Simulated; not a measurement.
**The first electron to leave Kr⁷⁺**

Kr⁷⁺ stands in [Ar] 3d10 4s1. From which sub-shell is an electron easiest to take? Each removal is a run of its own. The parent's configuration is the lowest that an earlier search found at this level.

Method: Dirac Kohn-Sham, PBE, spin-unpolarised, spherical densities, finite nucleus. Code: a radial shooting solver on a logarithmic mesh, Libxc functionals.

### 1 Starting point

* element: krypton (Z = 36)
* charge: +7
* electrons: 29
* configuration: [Ar] 3d10 4s1
* nuclear rms radius: 4.1884 fm

A shell typed twice in an input gives the lower j, then the higher j.

### 2 The parent, Kr⁷⁺

The parent was computed earlier with the same settings: E = -2776.590717 hartree. Its outer levels (eV):

```csv
level,occupation,energy (eV)
2p1/2,2,-1799.7
2p3/2,4,-1745.8
3s1/2,2,-376.87
3p1/2,2,-313.44
3p3/2,4,-305.45
3d3/2,4,-194.70
3d5/2,6,-193.36
4s1/2,1,-118.49
```

### 3 Remove 4s1/2: [Ar] 3d10

Input:

```text
Z 36
configuration [Ar] 3d10
relativity Dirac
functional pbe,pbe
spin unpolarised
j_filling energy
nucleus finite rms 4.1884 fm
c 137.035999084
```

### 4 Remove 3d5/2: [Ar] 3d(3/2: 4, 5/2: 5) 4s1

Settings, as their differences from step 3:

```diff
@@ -1,3 +1,3 @@
 Z 36
-configuration [Ar] 3d10
+configuration [Ar] 3d4 3d5 4s1
 relativity Dirac
```

### 5 Remove 3d3/2: [Ar] 3d(3/2: 3, 5/2: 6) 4s1

Settings, as their differences from step 4:

```diff
@@ -1,3 +1,3 @@
 Z 36
-configuration [Ar] 3d4 3d5 4s1
+configuration [Ar] 3d3 3d6 4s1
 relativity Dirac
```

### 6 Remove 3p3/2: [Ne] 3s2 3p(1/2: 2, 3/2: 3) 3d10 4s1

Settings, as their differences from step 5:

```diff
@@ -1,3 +1,3 @@
 Z 36
-configuration [Ar] 3d3 3d6 4s1
+configuration [Ne] 3s2 3p2 3p3 3d10 4s1
 relativity Dirac
```

Before running it: what results should come out? Wanted: for each run, case; final configuration; Δ-SCF; −ε of the level emptied.

The runs gave:

```csv
case,final configuration,Δ-SCF (eV),−ε of the level emptied (eV)
remove 4s1/2,[Ar] 3d10,126.81,118.49
remove 3d5/2,"[Ar] 3d(3/2: 4, 5/2: 5) 4s1",211.25,193.36
remove 3d3/2,"[Ar] 3d(3/2: 3, 5/2: 6) 4s1",212.66,194.70
remove 3p3/2,"[Ne] 3s2 3p(1/2: 2, 3/2: 3) 3d10 4s1",323.40,305.45
```

Removal from 4s1/2 costs least (126.81 eV), ahead of 3d5/2 (211.25 eV). 4s1/2 is also the highest occupied level of the parent. NIST lists 125.80 eV (measured), between the same two configurations. Spin polarisation and multiplet splitting are left out, so open shells lie too high by an amount that depends on their filling.

**Sources of the measured values.**

NIST reports: ionisation energy of Kr⁷⁺ 125.802 eV.

Run times: 5 timed runs behind this took 0.11 s of wall time each, on one thread (processor not recorded).
